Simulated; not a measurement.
**CH3Ge (doublet): correlated methods under varied settings at twist about Ge1–C2 = 90.0°**

Aim: run CH3Ge (doublet) at one geometry under a spread of methods and options, and see what each costs and gives.

Computed with an electronic-structure code, Gaussian basis. Level: the settings change from run to run.

16 further runs of the same task are left out: 1 for a mislabelled method, 14 that didn't finish, 1 set aside as unsound or not needed.

### Step 1. The system

The geometry derives from a PBE0/def2-TZVP stationary point (not a proven minimum). One half is turned about the bond named; the halves are rigid. No spin-orbit coupling is included. The filled d shell of Ge may be among the frozen orbitals whatever the setting's name suggests; the logs give the count.

5 atoms, charge 0, spin multiplicity 2.

Atoms are counted from 1 here; the program's logs count them from 0.

Bond lengths: Ge1–C2 1.750 Å, Ge1–H3 1.529 Å, Ge1–H4 1.522 Å, C2–H5 1.077 Å. Angles: C2–Ge1–H3 123.1°, C2–Ge1–H4 120.6°, H3–Ge1–H4 116.3°, Ge1–C2–H5 152.0°.

### Step 2. CCSD on UHF/STO-3G

Input file in.yaml:

```yaml
crystal:
  periodic: [false, false, false]
  atoms:
    - {symbol: Ge, position_ang: [-0.005805, 0.015022, 0.251907]}
    - {symbol: C, position_ang: [-0.005805, -0.086874, -1.495580]}
    - {symbol: H, position_ang: [-0.005805, 1.342076, 1.010667]}
    - {symbol: H, position_ang: [-0.005805, -1.247236, 1.102000]}
    - {symbol: H, position_ang: [0.499151, -0.142270, -2.445602]}
basis:
  gaussian: {orbitals: STO-3G}
magnetization: {spin_polarized: true, initial_magnetization: 1}
correlation: {method: ccsd, electrons: outside_noble_gas}
scf: {lower_state_search: light}
```

Started as:

```bash
$ dft run in.yaml --threads 1 --pin off --events-out ev --progress --plain --max-ram 2393MiB
```

The log of the run:

```text
Functional definition: HF
  name "HF"
  cite "Fock, Z. Phys. 61, 126 (1930) doi:10.1007/BF01340294"
  parent pbe
  exchange = exact_x
  correlation = 0
283 factors; integrals over basis functions are off by at most 3.4e-5 eV
mean field evaluation 1: about -56890.5746 eV, gradient 9.9e0 eV
mean field evaluation 2: about -56890.5918 eV, gradient 9.9e0 eV
mean field evaluation 4: about -56891.7342 eV, gradient 2.2e0 eV
mean field evaluation 8: about -56891.5553 eV, gradient 2.7e-1 eV
mean field evaluation 16: about -56892.8525 eV, gradient 3.3e-5 eV
mean field evaluation 32: about -56890.9816 eV, gradient 5.7e0 eV
mean field evaluation 64: about -56891.5521 eV, gradient 8.6e-6 eV
mean field evaluation 96: about -56891.7112 eV, gradient 1.8e-1 eV
mean field evaluation 128: about -56890.0886 eV, gradient 1.2e-2 eV
mean field evaluation 160: about -56888.9763 eV, gradient 2.3e-2 eV
mean field evaluation 192: about -56890.0887 eV, gradient 1.3e-2 eV
mean field evaluation 224: about -56891.5521 eV, gradient 7.2e-4 eV
mean field -56892.85253321 eV, -2090.7737672350 hartree, gradient 1.3e-6 eV, S^2 1.491162; 5 other end points of the search recorded, 0 dependent functions left out
determinant -56892.85253321 eV, -2090.7737672350 hartree, with singles and doubles -56895.51212658 eV, -2090.8715054885 hartree
determinant -56891.71198379 eV, -2090.7318528168 hartree, with singles and doubles -56895.46643022 eV, -2090.8698261785 hartree
determinant -56890.08863693 eV, -2090.6721959200 hartree, with singles and doubles -56891.89124419 eV, -2090.7384405149 hartree
determinant -56892.85253321 eV, -2090.7737672350 hartree, with singles and doubles -56895.54802448 eV, -2090.8728247120 hartree
determinant -56891.71198379 eV, -2090.7318528168 hartree, with singles and doubles -56895.56898500 eV, -2090.8735949971 hartree
determinant -56891.55212115 eV, -2090.7259779730 hartree, with singles and doubles -56895.57729646 eV, -2090.8739004375 hartree
15 core orbitals not correlated, not the lowest: weight in the atoms' cores, before any rotation towards them, 0.860 or more for the frozen orbitals, at most 0.165 for the correlated occupied ones
reference -56892.85253321 eV, -2090.7737672350 hartree; 6, 5 occupied and 5, 6 virtual orbitals, 283 factors
second order -1.46395177 eV of doubles, -0.00000000 eV of singles
cycle   1  -2.69549052 eV  change    7.5e-7 eV  update   3.5e-6
Total energy: -56895.54802373 eV, -2090.8728246846 hartree
```

It took 0.93 s on 1 thread of Arm Neoverse V1, shared host.

From the report: ⟨S²⟩ of the determinant 1.491 (pure doublet: 0.75); correlation -2.6955 eV; T1 0.068; largest double amplitude 0.27. The determinant is far from a pure spin state, so its energy mixes those of several spin states (harmless only where they are near-degenerate, as at dissociation).

### Step 3. CISD/STO-3G

in.yaml, as its differences from that of step 2:

```diff
@@ -10,4 +10,4 @@
   gaussian: {orbitals: STO-3G}
-magnetization: {spin_polarized: true, initial_magnetization: 1}
-correlation: {method: ccsd, electrons: outside_noble_gas}
-scf: {lower_state_search: light}
+magnetization: {spin_polarized: false, initial_magnetization: 1}
+correlation: {active_space: {ras: {orbitals: [10, 1, 5], electrons: 21, max_holes: 2, max_particles: 2}, fixed_orbitals: true}}
+output: {forces: true}
```

Same command.

The log of the run:

```text
Functional definition: HF
  name "HF"
  cite "Fock, Z. Phys. 61, 126 (1930) doi:10.1007/BF01340294"
  parent pbe
  exchange = exact_x
  correlation = 0
283 factors; integrals over basis functions are off by at most 3.4e-5 eV
mean field evaluation 1: about -56890.5101 eV, gradient 1.3e1 eV
mean field evaluation 2: about -56890.5275 eV, gradient 1.3e1 eV
mean field evaluation 4: about -56891.5255 eV, gradient 1.7e0 eV
mean field evaluation 8: about -56891.5470 eV, gradient 2.7e-2 eV
mean field -56891.54701430 eV, -2090.7257902999 hartree, gradient 1.6e-6 eV, S^2 0.750000; 0 other end points of the search recorded, 0 dependent functions left out
reference -56891.54701430 eV, -2090.7257902999 hartree; 21, 20 occupied and 5, 6 virtual orbitals, 283 factors
state -56895.32095627 eV, -2090.8644801093 hartree
the calculation of the forces begins
Total energy: -56895.32095627 eV, -2090.8644801093 hartree
Atom 0 at    -0.005805     0.015022     0.251907 Å, force     0.396998    -0.145988    -2.218228 eV/Å
Atom 1 at    -0.005805    -0.086874    -1.495580 Å, force     0.303572     0.320390     4.719616 eV/Å
Atom 2 at    -0.005805     1.342076     1.010667 Å, force    -0.257523    -1.467339    -0.829805 eV/Å
Atom 3 at    -0.005805    -1.247236     1.102000 Å, force    -0.255975     1.332844    -0.802409 eV/Å
Atom 4 at     0.499151    -0.142270    -2.445602 Å, force    -0.187073    -0.039906    -0.869175 eV/Å
Dipole moment:    -0.002640     0.012285     0.078599 e Å
```

Run time: 0.57 s. Hardware: 1 thread of Arm Neoverse V1, shared host.

From the report: 6,766 determinants.

### Step 4. MRCISD+Q(relaxed)(5,5)/STO-3G

in.yaml, as its differences from that of step 3:

```diff
@@ -11,3 +11,2 @@
 magnetization: {spin_polarized: false, initial_magnetization: 1}
-correlation: {active_space: {ras: {orbitals: [10, 1, 5], electrons: 21, max_holes: 2, max_particles: 2}, fixed_orbitals: true}}
-output: {forces: true}
+correlation: {method: fic_mrcisd_q_relaxed, electrons: valence, active_space: {window: {electrons: 5, orbitals: 5}, states: [{multiplicity: 2, weights: [0.5, 1, 1]}]}}
```

Same command.

The log of the run:

```text
Functional definition: HF
  name "HF"
  cite "Fock, Z. Phys. 61, 126 (1930) doi:10.1007/BF01340294"
  parent pbe
  exchange = exact_x
  correlation = 0
364 factors; integrals over basis functions are off by at most 3.4e-8 eV
mean field evaluation 1: about -56890.5072 eV, gradient 1.3e1 eV
mean field evaluation 2: about -56890.5282 eV, gradient 1.3e1 eV
mean field evaluation 4: about -56891.5257 eV, gradient 1.7e0 eV
mean field evaluation 8: about -56891.5471 eV, gradient 2.8e-2 eV
mean field -56891.54709662 eV, -2090.7257933251 hartree, gradient 1.9e-6 eV, S^2 0.750000; 0 other end points of the search recorded, 0 dependent functions left out
[... 1 line left out ...]
state -56893.53222704 eV, -2090.7987455226 hartree
state -56890.39589261 eV, -2090.6834873582 hartree
state -56889.74366051 eV, -2090.6595182706 hartree
contracted CI cycle   1: correlation 0.00000000 eV, 0.0000000000 hartree, residual 9.29e0 eV
contracted CI cycle   2: correlation -1.99191578 eV, -0.0732015549 hartree, residual 2.29e0 eV
contracted CI cycle   3: correlation -2.11628716 eV, -0.0777721187 hartree, residual 8.25e-1 eV
contracted CI cycle   4: correlation -2.13547507 eV, -0.0784772612 hartree, residual 3.39e-1 eV
contracted CI cycle   5: correlation -2.13794400 eV, -0.0785679929 hartree, residual 1.32e-1 eV
contracted CI cycle   6: correlation -2.13838483 eV, -0.0785841930 hartree, residual 5.29e-2 eV
contracted CI cycle   7: correlation -2.13846019 eV, -0.0785869625 hartree, residual 1.79e-2 eV
contracted CI cycle   8: correlation -2.13846793 eV, -0.0785872471 hartree, residual 6.45e-3 eV
contracted CI cycle   9: correlation -2.13846901 eV, -0.0785872866 hartree, residual 2.57e-3 eV
contracted CI cycle  10: correlation -2.13846918 eV, -0.0785872930 hartree, residual 1.06e-3 eV
state -56893.53222704 eV, -2090.7987455226 hartree; corrected -56895.80242371 eV, -2090.8821737114 hartree
contracted CI cycle   1: correlation 0.00000000 eV, 0.0000000000 hartree, residual 8.61e0 eV
contracted CI cycle   2: correlation -1.65946668 eV, -0.0609842756 hartree, residual 2.07e0 eV
contracted CI cycle   3: correlation -1.79694183 eV, -0.0660363942 hartree, residual 1.01e0 eV
contracted CI cycle   4: correlation -1.82960223 eV, -0.0672366418 hartree, residual 4.77e-1 eV
contracted CI cycle   5: correlation -1.84998479 eV, -0.0679856872 hartree, residual 1.36e0 eV
contracted CI cycle   6: correlation -1.82060331 eV, -0.0669059374 hartree, residual 6.59e-1 eV
contracted CI cycle   7: correlation -1.83219290 eV, -0.0673318471 hartree, residual 2.50e-1 eV
contracted CI cycle   8: correlation -1.83385519 eV, -0.0673929352 hartree, residual 1.09e-1 eV
contracted CI cycle   9: correlation -1.83419361 eV, -0.0674053720 hartree, residual 5.26e-2 eV
contracted CI cycle  10: correlation -1.83425301 eV, -0.0674075547 hartree, residual 2.81e-2 eV
contracted CI cycle  11: correlation -1.83489604 eV, -0.0674311857 hartree, residual 5.37e-1 eV
contracted CI cycle  12: correlation -1.83424180 eV, -0.0674071430 hartree, residual 2.42e-2 eV
contracted CI cycle  13: correlation -1.83425776 eV, -0.0674077295 hartree, residual 1.06e-2 eV
contracted CI cycle  14: correlation -1.83426075 eV, -0.0674078394 hartree, residual 5.10e-3 eV
contracted CI cycle  15: correlation -1.83426142 eV, -0.0674078641 hartree, residual 3.71e-3 eV
contracted CI cycle  16: correlation -1.83426182 eV, -0.0674078787 hartree, residual 2.32e-3 eV
contracted CI cycle  17: correlation -1.83426090 eV, -0.0674078447 hartree, residual 8.99e-3 eV
contracted CI cycle  18: correlation -1.83426171 eV, -0.0674078744 hartree, residual 1.74e-3 eV
state -56890.39589261 eV, -2090.6834873582 hartree; corrected -56892.33875887 eV, -2090.7548863762 hartree
contracted CI cycle   1: correlation -0.00000000 eV, -0.0000000000 hartree, residual 8.25e0 eV
contracted CI cycle   2: correlation -1.55360818 eV, -0.0570940477 hartree, residual 1.84e0 eV
contracted CI cycle   3: correlation -1.54796056 eV, -0.0568865015 hartree, residual 2.09e0 eV
[... 404 lines left out ...]
contracted CI cycle 255: correlation -1.65865075 eV, -0.0609542906 hartree, residual 6.65e-1 eV
contracted CI cycle 256: correlation -1.65862442 eV, -0.0609533230 hartree, residual 5.48e-1 eV
contracted CI cycle 257: correlation -1.65862485 eV, -0.0609533389 hartree, residual 5.58e-1 eV
contracted CI cycle 258: correlation -1.65862048 eV, -0.0609531784 hartree, residual 5.28e-1 eV
contracted CI cycle 259: correlation -1.65862311 eV, -0.0609532750 hartree, residual 5.14e-1 eV
contracted CI cycle 260: correlation -1.65862310 eV, -0.0609532745 hartree, residual 5.14e-1 eV
contracted CI cycle 261: correlation -1.65863426 eV, -0.0609536848 hartree, residual 5.02e-1 eV
contracted CI cycle 262: correlation -1.65863098 eV, -0.0609535642 hartree, residual 5.07e-1 eV
contracted CI cycle 263: correlation -1.65865488 eV, -0.0609544426 hartree, residual 5.08e-1 eV
contracted CI cycle 264: correlation -1.65864424 eV, -0.0609540514 hartree, residual 5.03e-1 eV
contracted CI cycle 265: correlation -1.65868325 eV, -0.0609554851 hartree, residual 5.23e-1 eV
contracted CI cycle 266: correlation -1.65866301 eV, -0.0609547415 hartree, residual 5.03e-1 eV
contracted CI cycle 267: correlation -1.65871789 eV, -0.0609567581 hartree, residual 5.41e-1 eV
contracted CI cycle 268: correlation -1.65868740 eV, -0.0609556376 hartree, residual 5.07e-1 eV
contracted CI cycle 269: correlation -1.65875722 eV, -0.0609582035 hartree, residual 5.59e-1 eV
contracted CI cycle 270: correlation -1.65871720 eV, -0.0609567328 hartree, residual 5.12e-1 eV
contracted CI cycle 271: correlation -1.65879943 eV, -0.0609597547 hartree, residual 5.72e-1 eV
contracted CI cycle 272: correlation -1.65875178 eV, -0.0609580035 hartree, residual 5.18e-1 eV
contracted CI cycle 273: correlation -1.65884255 eV, -0.0609613392 hartree, residual 5.79e-1 eV
contracted CI cycle 274: correlation -1.65878993 eV, -0.0609594056 hartree, residual 5.23e-1 eV
contracted CI cycle 275: correlation -1.65888465 eV, -0.0609628863 hartree, residual 5.80e-1 eV
contracted CI cycle 276: correlation -1.65882999 eV, -0.0609608776 hartree, residual 5.27e-1 eV
contracted CI cycle 277: correlation -1.65892408 eV, -0.0609643353 hartree, residual 5.76e-1 eV
contracted CI cycle 278: correlation -1.65887001 eV, -0.0609623485 hartree, residual 5.29e-1 eV
contracted CI cycle 279: correlation -1.65895965 eV, -0.0609656425 hartree, residual 5.68e-1 eV
contracted CI cycle 280: correlation -1.65890816 eV, -0.0609637503 hartree, residual 5.28e-1 eV
contracted CI cycle 281: correlation -1.65899068 eV, -0.0609667829 hartree, residual 5.57e-1 eV
contracted CI cycle 282: correlation -1.65894292 eV, -0.0609650279 hartree, residual 5.26e-1 eV
contracted CI cycle 283: correlation -1.65901696 eV, -0.0609677486 hartree, residual 5.46e-1 eV
contracted CI cycle 284: correlation -1.65897333 eV, -0.0609661453 hartree, residual 5.23e-1 eV
contracted CI cycle 285: correlation -1.65903862 eV, -0.0609685447 hartree, residual 5.36e-1 eV
contracted CI cycle 286: correlation -1.65899891 eV, -0.0609670854 hartree, residual 5.19e-1 eV
contracted CI cycle 287: correlation -1.65905602 eV, -0.0609691840 hartree, residual 5.27e-1 eV
contracted CI cycle 288: correlation -1.65901962 eV, -0.0609678464 hartree, residual 5.17e-1 eV
contracted CI cycle 289: correlation -1.65906958 eV, -0.0609696826 hartree, residual 5.21e-1 eV
contracted CI cycle 290: correlation -1.65903564 eV, -0.0609684352 hartree, residual 5.17e-1 eV
contracted CI cycle 291: correlation -1.65907975 eV, -0.0609700563 hartree, residual 5.18e-1 eV
contracted CI cycle 292: correlation -1.65904726 eV, -0.0609688623 hartree, residual 5.20e-1 eV
contracted CI cycle 293: correlation -1.65908686 eV, -0.0609703177 hartree, residual 5.19e-1 eV
contracted CI cycle 294: correlation -1.65905472 eV, -0.0609691365 hartree, residual 5.26e-1 eV
contracted CI cycle 295: correlation -1.65909115 eV, -0.0609704751 hartree, residual 5.24e-1 eV
contracted CI cycle 296: correlation -1.65905810 eV, -0.0609692604 hartree, residual 5.38e-1 eV
contracted CI cycle 297: correlation -1.65909265 eV, -0.0609705304 hartree, residual 5.33e-1 eV
contracted CI cycle 298: correlation -1.65905719 eV, -0.0609692274 hartree, residual 5.55e-1 eV
contracted CI cycle 299: correlation -1.65909121 eV, -0.0609704773 hartree, residual 5.48e-1 eV
contracted CI cycle 300: correlation -1.65905143 eV, -0.0609690155 hartree, residual 5.81e-1 eV
state -56889.73623959 eV, -2090.6592455568 hartree; corrected -56891.47926159 eV, -2090.7233004337 hartree
state -56893.53222704 eV, -2090.7987455226 hartree; corrected -56895.80242371 eV, -2090.8821737114 hartree
state -56890.39589261 eV, -2090.6834873582 hartree; corrected -56892.33875887 eV, -2090.7548863762 hartree
state -56889.74366051 eV, -2090.6595182706 hartree; corrected -56891.48599937 eV, -2090.7235480427 hartree
Total energy: -56892.69038804 eV, -2090.7678085098 hartree
```

Run time: 7 s. Hardware: 1 thread of Arm Neoverse V1, shared host.

From the report: 100 determinants; active occupations (of the averaged states) 1.97, 1.27, 1.07, 0.65, 0.03.

### Step 5. CCSD/cc-pVDZ

in.yaml, as its differences from that of step 4:

```diff
@@ -9,4 +9,5 @@
 basis:
-  gaussian: {orbitals: STO-3G}
+  gaussian: {orbitals: cc-pVDZ}
 magnetization: {spin_polarized: false, initial_magnetization: 1}
-correlation: {method: fic_mrcisd_q_relaxed, electrons: valence, active_space: {window: {electrons: 5, orbitals: 5}, states: [{multiplicity: 2, weights: [0.5, 1, 1]}]}}
+hamiltonian: {xc: {name: B3LYP}}
+correlation: {method: ccsd, electrons: valence}
```

Launched as before.

The log of the run:

```text
Functional definition: B3LYP
  name "B3LYP"
  cite "Stephens, Devlin, Chabalowski & Frisch, J. Phys. Chem. 98, 11623 (1994) doi:10.1021/j100096a001"
  cite "Becke, Phys. Rev. A 38, 3098 (1988) doi:10.1103/PhysRevA.38.3098"
  cite "Lee, Yang & Parr, Phys. Rev. B 37, 785 (1988) doi:10.1103/PhysRevB.37.785"
  cite "Vosko, Wilk & Nusair, Can. J. Phys. 58, 1200 (1980) doi:10.1139/p80-159"
  parameter a0 = 0.2
  parameter ax = 0.72
  parameter ac = 0.81
  exchange = (1 - a0 - ax)*slater_x + ax*b88_x + a0*exact_x
  correlation = (1 - ac)*vwn_rpa_c + ac*lyp_c
590 factors; integrals over basis functions are off by at most 1.0e-3 eV
mean field evaluation 1: about -57594.1052 eV, gradient 4.4e1 eV
mean field evaluation 2: about -57594.1566 eV, gradient 4.3e1 eV
mean field evaluation 4: about -57599.0438 eV, gradient 1.6e1 eV
mean field evaluation 8: about -57600.2707 eV, gradient 1.1e0 eV
mean field evaluation 16: about -57600.2752 eV, gradient 2.3e-4 eV
mean field evaluation 32: about -57593.5590 eV, gradient 2.5e1 eV
mean field -57600.27517635 eV, -2116.7710698622 hartree, gradient 7.0e-6 eV, S^2 0.750000; 2 other end points of the search recorded, 0 dependent functions left out
unrestricted determinant -57547.22776343 eV, -2114.8216133941 hartree, S^2 1.3481
10 core orbitals not correlated: weight in the atoms' cores, before any rotation towards them, 1.000 or more for the frozen orbitals, at most 0.000 for the correlated occupied ones
reference -57546.08918821 eV, -2114.7797715264 hartree; 11, 10 occupied and 35, 36 virtual orbitals, 590 factors
second order -6.79189669 eV of doubles, -0.46792388 eV of singles
cycle   1  -7.39733855 eV  change   -1.4e-1 eV  update   8.4e-2
cycle   2  -7.68284000 eV  change   -2.9e-1 eV  update   3.5e-2
cycle   3  -7.78152712 eV  change   -9.9e-2 eV  update   2.0e-2
cycle   4  -7.79296064 eV  change   -1.1e-2 eV  update   1.1e-2
cycle   5  -7.79756473 eV  change   -4.6e-3 eV  update   5.6e-3
cycle   6  -7.79807371 eV  change   -5.1e-4 eV  update   2.4e-3
cycle   7  -7.79902009 eV  change   -9.5e-4 eV  update   7.3e-4
cycle   8  -7.79928038 eV  change   -2.6e-4 eV  update   2.6e-4
cycle   9  -7.79914607 eV  change    1.3e-4 eV  update   1.2e-4
cycle  10  -7.79919780 eV  change   -5.2e-5 eV  update   7.3e-5
cycle  11  -7.79921188 eV  change   -1.4e-5 eV  update   4.5e-5
cycle  12  -7.79922114 eV  change   -9.3e-6 eV  update   2.4e-5
Total energy: -57553.88840935 eV, -2115.0663876168 hartree
```

It took 6 s on 1 thread of Arm Neoverse V1, shared host.

From the report: correlation -7.7992 eV; T1 0.022; largest double amplitude 0.16. The orbitals are Kohn-Sham ones, so correlation energy and T1 don't compare with those on Hartree-Fock orbitals.

### Step 6. CISD/6-31G

in.yaml, as its differences from that of step 5:

```diff
@@ -9,5 +9,4 @@
 basis:
-  gaussian: {orbitals: cc-pVDZ}
+  gaussian: {orbitals: 6-31G}
 magnetization: {spin_polarized: false, initial_magnetization: 1}
-hamiltonian: {xc: {name: B3LYP}}
-correlation: {method: ccsd, electrons: valence}
+correlation: {active_space: {ras: {orbitals: [5, 1, 23], electrons: 11, max_holes: 2, max_particles: 2}, fixed_orbitals: true}}
```

Same command.

The log of the run:

```text
Functional definition: HF
  name "HF"
  cite "Fock, Z. Phys. 61, 126 (1930) doi:10.1007/BF01340294"
  parent pbe
  exchange = exact_x
  correlation = 0
474 factors; integrals over basis functions are off by at most 4.5e-4 eV
mean field evaluation 1: about -57535.9024 eV, gradient 1.9e1 eV
mean field evaluation 2: about -57535.9058 eV, gradient 1.9e1 eV
mean field evaluation 4: about -57537.5167 eV, gradient 2.5e0 eV
mean field evaluation 8: about -57537.5610 eV, gradient 1.6e-1 eV
mean field evaluation 16: about -57536.6684 eV, gradient 3.1e0 eV
mean field -57537.56125464 eV, -2114.4663757483 hartree, gradient 1.1e-6 eV, S^2 0.750000; 2 other end points of the search recorded, 0 dependent functions left out
reference -57537.56125464 eV, -2114.4663757483 hartree; 21, 20 occupied and 23, 24 virtual orbitals, 474 factors
state -57541.80154125 eV, -2114.6222034069 hartree
Total energy: -57541.80154125 eV, -2114.6222034069 hartree
```

It took 1.4 s on 1 thread of Arm Neoverse V1, shared host.

From the report: 34,989 determinants.

(Part 1 of 2 ends here.)
